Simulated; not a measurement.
# LaIr2Si2 (I4/mmm): from the first guess to the electronic structure, part 3 of 3

Aim: bring LaIr2Si2 (I4/mmm) to zero pressure, then compute its bands, density of states and charges.

DFT r²SCAN, scalar-relativistic, plane waves, PAW (the target; the first runs use scalar-relativistic PBE). The steps go on from the part before.

## Step 6: A single point with the electronic structure

Input file input.yaml:

```yaml
crystal:
  lattice:
    - [-2.0637986813, 2.0637986813, 5.1825055689]
    - [2.0637986813, -2.0637986813, 5.1825055689]
    - [2.0637986813, 2.0637986813, -5.1825055689]
  atoms:
    - { symbol: La, position: [0.0, 0.0, 0.0] }
    - { symbol: Si, position: [0.3703809801, 0.3703809801, 0.0] }
    - { symbol: Si, position: [0.6296190199, 0.6296190199, 0.0] }
    - { symbol: Ir, position: [0.75, 0.25, 0.5] }
    - { symbol: Ir, position: [0.25, 0.75, 0.5] }
basis:
  ecutwfc: 500
  ecutrho_ratio: 4
kpoints:
  mp_grid: { grid: [14, 14, 14] }
  band_path:
    path:
      - [[0.0, 0.0, 0.0], [0.0, 0.0, 0.5], [0.25, 0.25, 0.25], [0.0, 0.5, 0.0], [0.0, 0.0, 0.0], [0.5, 0.5, -0.5], [0.28964561, 0.71035439, -0.28964561]]
      - [[-0.28964561, 0.28964561, 0.28964561], [0.0, 0.0, 0.0]]
      - [[0.0, 0.0, 0.5], [-0.07929122, 0.07929122, 0.5]]
      - [[0.5, 0.5, -0.07929122], [0.5, 0.5, -0.5]]
    npoints: 14
hamiltonian:
  xc: r2scan
scf:
  occupations: { method: gaussian, width: 0.05 }
  n_extra_bands: 20
output:
  forces: true
  stress: true
  eigenvalues: true
  populations: true
  hubbard: { sites: [{ species: La, l: f }] }
  dos: { projected: true, de: 0.02, nscf_kmesh: { grid: [21, 21, 21] } }
  bader: true
```

Launch:

```
$ dft run input.yaml --threads 2 --pin off --max-ram 5120MiB --backend cpu --events-out ev --progress --plain --runs-dir out
```

Log:

```text
Warning: RAYON_NUM_THREADS=2 ignored (pool sized by the plan → 2); use --threads N
basis.fft_grid_basis auto: the FFT boxes are laid along the combinations [[1, 0, 1], [0, 1, 1], [0, 0, 1]] of the cell's own vectors, 4.128, 4.128 and 5.948 Å long. The dense box has 32×32×45 points. Along the cell's own vectors, as sized, it would have 45×45×45, 1.98 times as many. Of the 16 symmetry operations that the crystal satisfies within crystal.symmetry.tolerance (time reversal apart; of a slab, those that keep its plane) the dense box along the cell's own vectors carries 16, and the one as laid loses 12 of those. basis.fft_grid_basis: typed keeps the cell's own vectors: state it where this run's energies or levels are differenced outside the engine with another run's, or held beside a run that keeps those vectors.
La: projections on atomic orbitals take those of the free atom [Kr 4d10] 4f0 5s2 5p6 5d1 6s2, of charge +0.00 (hamiltonian.pseudopotentials.projection_atoms); the dataset's partial waves leave at most 1.9e-5 of an orbital's norm unspanned inside its sphere
scf.n_extra_bands = 20 over 27 filled bands (N_el = 53.0): the run solves 47 bands
Engine: dft, aarch64-unknown-linux-gnu
Pseudopotentials: kind: paw
Pseudopotential: La, paw, valence charge 11, recommended cutoff 500 eV (meta_gga), La.paw
Pseudopotential: Si, paw, valence charge 4, recommended cutoff 500 eV (meta_gga), Si.paw
Pseudopotential: Ir, paw, valence charge 17, recommended cutoff 500 eV (meta_gga), Ir.paw
Functional definition: r2SCAN
  parameter k0 = 0.174
  parameter k1 = 0.065
  parameter a1 = 4.9479
  exchange = r2scan_x(k0 = k0, k1 = k1, a1 = a1)
  correlation = r2scan_c
Crystal: 5 atoms, lattice volume = 88.295 Å³
Basis set: ecut = 500 eV, 2243 PW (Γ), FFT grids on a1+a3, a2+a3, a3, exchange–correlation on 128×128×180 points (64 copies of the dense FFT grid, shifted against one another)
Bands: 47, of which v1, the nominal top of the filled ones, is band 27 counted from 1 (26 counted from 0)
Symmetry: 16 space group operations
Space group: I4/mmm (ITA 139), of the structure as read, at distance tolerance 4.5e-5 Å
k-points: 244 of 2744
Non-local potential: La, projectors of the file, l = 0: 3, l = 1: 2, l = 2: 2, l = 3: 3
Non-local potential: Si, projectors of the file, l = 0: 2, l = 1: 2, l = 2: 2
Non-local potential: Ir, projectors of the file, l = 0: 3, l = 1: 2, l = 2: 2, l = 3: 1
PAW form: soft (Blöchl's): semilocal exchange-correlation on the pseudo side does not see the compensation charge
PAW frozen core: La, regenerated for the run's functional (the file was generated under x = pbe(κ = 0.804, μ = 0.2195149727645171), c = pbe(β = 0.06672455060314922))
PAW frozen core: Si, regenerated for the run's functional (the file was generated under x = pbe(κ = 0.804, μ = 0.2195149727645171), c = pbe(β = 0.06672455060314922))
PAW frozen core: Ir, regenerated for the run's functional (the file was generated under x = pbe(κ = 0.804, μ = 0.2195149727645171), c = pbe(β = 0.06672455060314922))
PAW one-centre angular grid: La, 974 points (default); XC on 160 Gauss nodes
PAW one-centre angular grid: Si, 302 points (default); XC on 160 Gauss nodes
PAW one-centre angular grid: Ir, 590 points (default); XC on 160 Gauss nodes
Initial density: superposition of atomic densities (neutral atoms: chi_scale 0, normalization atom), corrected by the library's trained network
Initial wavefunctions: pseudopotential atomic-orbital guess
Functional: x = r2scan, c = r2scan; τ floored in thin density (d = 2e-4 eV/Å³)
SCF iter   1: F=—  HF=-31445.818658 eV  |F-HF|=—  |Δ(HF+E_count)|=         —  Δρ=1.40e-2  dr2=3.59e-1  dr2_τ=1.59e-1  ethr=1.77e-3  ⟨swp⟩=5.4  Hψ=45613  notcnv=0  defer=887
preconditioner: auto → Kerker (q_TF=auto, 2.506 Å⁻¹)  [metal: Δε(μ)=0.014 eV  Ē_g=11.522 eV  σ=0.050 eV  W_gap=0.15  n_scr=32 (ndim 8)  ℏωp=23.4 eV  f_vac=0.000  D(μ)=1.29/eV (n_scr^D=2)]
SCF iter   2: F=—  HF=-31445.880802 eV  |F-HF|=—  |Δ(HF+E_count)|=   6.21e-2  Δρ=5.24e-3  dr2=4.44e-2  dr2_τ=1.02e-2  ethr=6.77e-4  ⟨swp⟩=2.0  Hψ=15383  notcnv=0  defer=3015
SCF iter   3: F=—  HF=-31445.878271 eV  |F-HF|=—  |Δ(HF+E_count)|=   2.53e-3  Δρ=2.36e-3  dr2=8.75e-3  dr2_τ=2.89e-4  ethr=8.38e-5  ⟨swp⟩=2.3  Hψ=11773  notcnv=0  defer=3015
SCF iter   4: F=—  HF=-31445.877336 eV  |F-HF|=—  |Δ(HF+E_count)|=   9.35e-4  Δρ=5.14e-4  dr2=3.61e-4  dr2_τ=8.85e-6  ethr=1.65e-5  ⟨swp⟩=2.1  Hψ=14517  notcnv=0  defer=3015
SCF iter   5: F=—  HF=-31445.877337 eV  |F-HF|=—  |Δ(HF+E_count)|=   1.14e-6  Δρ=1.17e-4  dr2=2.19e-5  dr2_τ=1.01e-6  ethr=6.81e-7  ⟨swp⟩=2.0  Hψ=14274  notcnv=0  defer=3015
SCF iter   6: F=—  HF=-31445.877342 eV  |F-HF|=—  |Δ(HF+E_count)|=   4.86e-6  Δρ=3.03e-5  dr2=1.15e-6  dr2_τ=6.95e-8  ethr=4.12e-8  ⟨swp⟩=2.0  Hψ=15501  notcnv=0  defer=3015
SCF iter   7: F=—  HF=-31445.877342 eV  |F-HF|=—  |Δ(HF+E_count)|=   1.05e-7  Δρ=8.47e-6  dr2=2.05e-7  dr2_τ=9.31e-9  ethr=1.89e-10  ⟨swp⟩=10.3  Hψ=61059  notcnv=0
SCF iter   8: F=-31445.877342 eV  HF=-31445.877342 eV  |F-HF|=2.91e-9  |Δ(HF+E_count)|=  8.69e-10  Δρ=2.58e-6  dr2=1.41e-8  dr2_τ=1.53e-10  ethr=1.89e-10  ⟨swp⟩=4.9  Hψ=36493  notcnv=0
SCF 1 converged in 8 iterations: F = -31445.877342 eV  dr2 = 1.41e-8
NSCF: frozen V_eff on 130 k-points
NSCF: frozen V_eff on 726 k-points
SCF converged after 8 iterations
Free energy (F): -31445.877342 eV
Harris-Foulkes:  -31445.877342 eV  (|F-HF|=2.91e-9)
Internal energy: -31445.875628 eV  (E = F + TS)
E sigma→0 (E₀):  -31445.876485 eV
Entropy (-TS):   -0.001714 eV (-0.343 meV/atom)
Fermi energy:    16.251221 eV
--- Per-component energies (eV) ---
  E_band       = -426.713238
  E_kinetic    = 1528.603168
  E_local      = -4356.071753  (includes V_loc(G=0)·N_el)
  E_nonlocal   = 289.534993
  E_hartree    = 1769.754566
  E_xc         = -750.942020
  E_vxc        = -934.703815  (∫ρ·V_xc dr)
  E_paw        = -24976.398024  (= ΣΔE_a)
  E_vpaw       = -547.925024  (= ΣTr[D̂ρ^β])
  E_aug_tail   = -0.000019  (compensation charges beyond the density's cutoff)
  E_vtau       = 54.344508  (kinetic-family band-sum trace: ∫τ·v_τ [+ j·A + Jᵃ·Aᵃ] dr)
  E_ewald      = -4949.638398
  E_core_change = -0.718141  (= ΣΔE_core)
  E_smearing   = -0.001714  (= −TS)
  E_closure    = 0.000000  (closes the sum)
  Σ components = -31445.877342   (vs F -31445.877342, Δ=0.00e0)
--- Forces (eV/Å), atoms counted from 1 ---
  atom   1  La    -0.00000000     0.00000000     0.00000000
  atom   2  Si    -0.00000000     0.00000000     0.00366665
  atom   3  Si     0.00000000    -0.00000000    -0.00366665
  atom   4  Ir     0.00000000     0.00000000     0.00000000
  atom   5  Ir     0.00000000     0.00000000     0.00000000
  max |Σ_I F_I| component: 6.94e-18 eV/Å
--- Stress (GPa, compression-positive) ---
       -0.063597       0.000000       0.000000
        0.000000      -0.063597       0.000000
        0.000000       0.000000       0.076273
  P = ⅓ Tr σ = -0.0170 GPa (-0.170 kbar)
--- Band table (eV; the first three rows and the last of 244) ---
  k-point 0: bands = ["-78.2796", "-78.2609", "-34.7417", "-34.7417", "-34.5425", "-34.5425", "-34.4493", "-34.4040", "-17.2239", "-0.6750", "-0.5110", "-0.5110", "4.3052", "7.1794", "9.1913", "10.6504", "10.8743", "10.8743", "12.9680", "13.0916", "13.0916", "13.4377", "14.1106", "14.7914", "14.9085", "14.9085", "15.5172", "16.7501", "17.9362", "17.9362", "18.9424", "18.9822", "19.1209", "19.2813", "19.2813", "19.6521", "20.5062", "20.5062", "20.6969", "20.9319", "21.9343", "22.5088", "22.5088", "24.4441", "24.8278", "25.7496", "25.7496"]
  k-point 1: bands = ["-78.2792", "-78.2613", "-34.7431", "-34.7311", "-34.5538", "-34.5415", "-34.4482", "-34.4050", "-17.2211", "-0.6699", "-0.5467", "-0.5281", "4.4381", "7.2193", "9.2998", "10.5718", "10.9271", "10.9525", "12.4876", "12.7518", "13.5037", "13.5607", "14.0995", "14.6534", "14.6936", "14.8961", "15.5386", "16.8633", "17.5611", "18.0519", "18.9704", "18.9929", "19.1321", "19.2652", "19.2779", "19.4388", "20.4599", "20.5749", "20.9768", "21.2157", "22.0809", "22.4557", "22.8373", "24.1538", "25.1060", "25.3154", "25.8967"]
  k-point 2: bands = ["-78.2779", "-78.2626", "-34.7467", "-34.7010", "-34.5854", "-34.5388", "-34.4449", "-34.4081", "-17.2134", "-0.6558", "-0.6349", "-0.5758", "4.8046", "7.3286", "9.5221", "10.4097", "11.1213", "11.1788", "11.9932", "12.0470", "13.5244", "13.8976", "14.0132", "14.2773", "14.3124", "14.9184", "15.6018", "16.9471", "17.0511", "18.3257", "19.0110", "19.0440", "19.1524", "19.2227", "19.2579", "19.2839", "20.6001", "20.7903", "21.1911", "21.4389", "21.5689", "23.2276", "23.5396", "23.5526", "24.1994", "25.7835", "26.0838"]
  k-point 243: bands = ["-78.2796", "-78.2609", "-34.7418", "-34.7418", "-34.5425", "-34.5425", "-34.4496", "-34.4039", "-17.2191", "-0.8594", "-0.4961", "-0.4961", "5.4699", "6.0382", "9.6478", "10.5756", "10.5756", "10.6748", "11.6869", "12.4523", "12.8375", "12.8375", "14.8410", "15.8086", "15.8086", "16.0061", "16.7500", "17.8948", "18.4565", "18.6427", "18.7420", "18.7420", "19.1164", "19.1494", "19.4930", "19.4930", "20.1160", "20.3548", "20.3548", "21.1150", "21.8151", "21.8151", "22.2911", "22.2911", "22.4919", "22.7769", "23.2036"]
--- Löwdin populations: 5 sites ---
  site symbol       q [e]
     0     La     10.9195
     1     Si      4.1385
     2     Si      4.1385
     3     Ir     16.6528
     4     Ir     16.6528
  spilling = 0.009392 (of n_electrons = 53.000000)
--- Bader charges: 5 sites ---
  site symbol  charge [e]  shift [e]
     0     La      1.5806     0.0000
     1     Si      0.6790     0.0283
     2     Si      0.6791     0.0283
     3     Ir     -1.4694     0.0283
     4     Ir     -1.4694     0.0283
  estimated error of the sums over rays = 8.8e-4 e
--- Occupation matrices: 1 shell (Löwdin-built; ε = 2.00e-2, provisional) ---
  La0 f_4F: site group D4h (4/mmm)
  La0 f_4F -      Tr n = 0.1077  λ = 0.010 0.010 0.011 0.013 0.021 0.021 0.022  [7× z3 0.14 Eu(0.57)]
  Tr n, λ and their labels are of the run-group-symmetrised matrices; stabiliser: 32 of 32 elements of G0×{1,Θ} (closed), max defect 5.6e-17 at τ = 4.2e-3
```

It took 3.2 min on 2 threads of Arm Neoverse V2, shared host; peak memory 2.2 GiB.

In short: volume 17.659 Å³/atom, pressure -0.02 GPa, no gap.

Levels next to the Fermi level at the named points, in eV from the Fermi level:

```
point             filled           empty
    Γ  -1.34 -1.34 -0.73  0.50 1.69 1.69
    X  -2.02 -1.94 -0.95  0.94 0.98 1.84
    P  -2.03 -1.41 -1.41  0.96 0.96 1.82
    N  -3.17 -2.56 -1.62  0.07 1.38 1.96
    M  -0.44 -0.44 -0.24  0.50 1.64 2.21
    S  -2.99 -2.97 -0.16  0.20 0.26 2.36
   S0  -2.99 -2.97 -0.16  0.20 0.26 2.36
    R  -2.07 -1.17 -0.99  0.95 0.96 2.04
    G  -2.07 -1.17 -0.99  0.95 0.96 2.04
```

Bands that cross the Fermi level on the path (counted from 0), with the number of crossings: 25: 4, 26: 5.

States per cell in windows of 1 eV (zero at the Fermi level), total and by projection:

```
from  to  total  Ir 5d  La 4f  Si 3p  La 5d
  -7  -6   2.09   0.86   0.01   0.69   0.11
  -6  -5   3.42   1.98   0.01   0.95   0.16
  -5  -4   5.57   3.64   0.03   1.23   0.30
  -4  -3   4.51   3.09   0.03   0.79   0.28
  -3  -2   5.03   3.93   0.04   0.52   0.23
  -2  -1   2.38   1.25   0.03   0.47   0.40
  -1   0   1.74   0.54   0.06   0.39   0.49
   0   1   2.11   0.80   0.12   0.38   0.62
   1   2   2.81   1.09   0.40   0.50   0.55
   2   3  10.33   0.43   8.28   0.37   0.73
   3   4   5.96   0.22   4.13   0.28   0.81
   4   5   3.77   0.25   0.52   0.52   1.61
   5   6   4.50   0.41   0.20   1.31   1.59
```

Below -7 eV the file holds 3.0 more states, down to its end at -10 eV.

The projection uses the shells of the potentials' files: it has no valence p orbitals on Ir, so such weight is missing from the shares.

## Step 7: Results

This closing draws on all 3 parts. Changes of volume or cell count from the first structure of part 1.

| quantity | value |
| --- | --- |
| space group | I4/mmm (No. 139) |
| conventional cell | a = 4.128 Å, b = 4.128 Å, c = 10.365 Å, α = 90.00°, β = 90.00°, γ = 90.00° |
| volume | 17.659 Å³/atom |
| pressure | -0.02 GPa |
| gap | none (metal) |
| states at the Fermi level | 1.5 per eV per cell |
| Bader charges | La +1.58; Si +0.68; Ir -1.47 e |

What this shows: From the first run shown, the volume went from 17.18 to 17.66 Å³/atom (+2.8 %) in 3 runs, where the pressure is zero within 0.02 GPa. There is no gap at this level of theory; the largest share of the states at the Fermi level is La 5d (34 % of the projected weight, then Ir 5d with 30 %). La gives up the most charge, +1.58 e by Bader's partition. Against the measured lattice constant a of LaIr2Si2, 4.1111 Å (300 K; powder; “Superconductivity in the YIr2Si2 and LaIr2Si2 Polymorphs”, 2012, arxiv:1205.6667), the calculated 4.128 Å is off by +0.4 %. The calculation is for 0 K without zero-point motion. A measured lattice constant c of LaIr2Si2 is 10.3001 Å (300 K; powder; “Superconductivity in the YIr2Si2 and LaIr2Si2 Polymorphs”, 2012, arxiv:1205.6667); the calculated 10.365 Å misses it by +0.6 %. Spin–orbit coupling is left out, though the cell holds Ir; in elements this heavy it can shift levels and gaps by tenths of an eV.
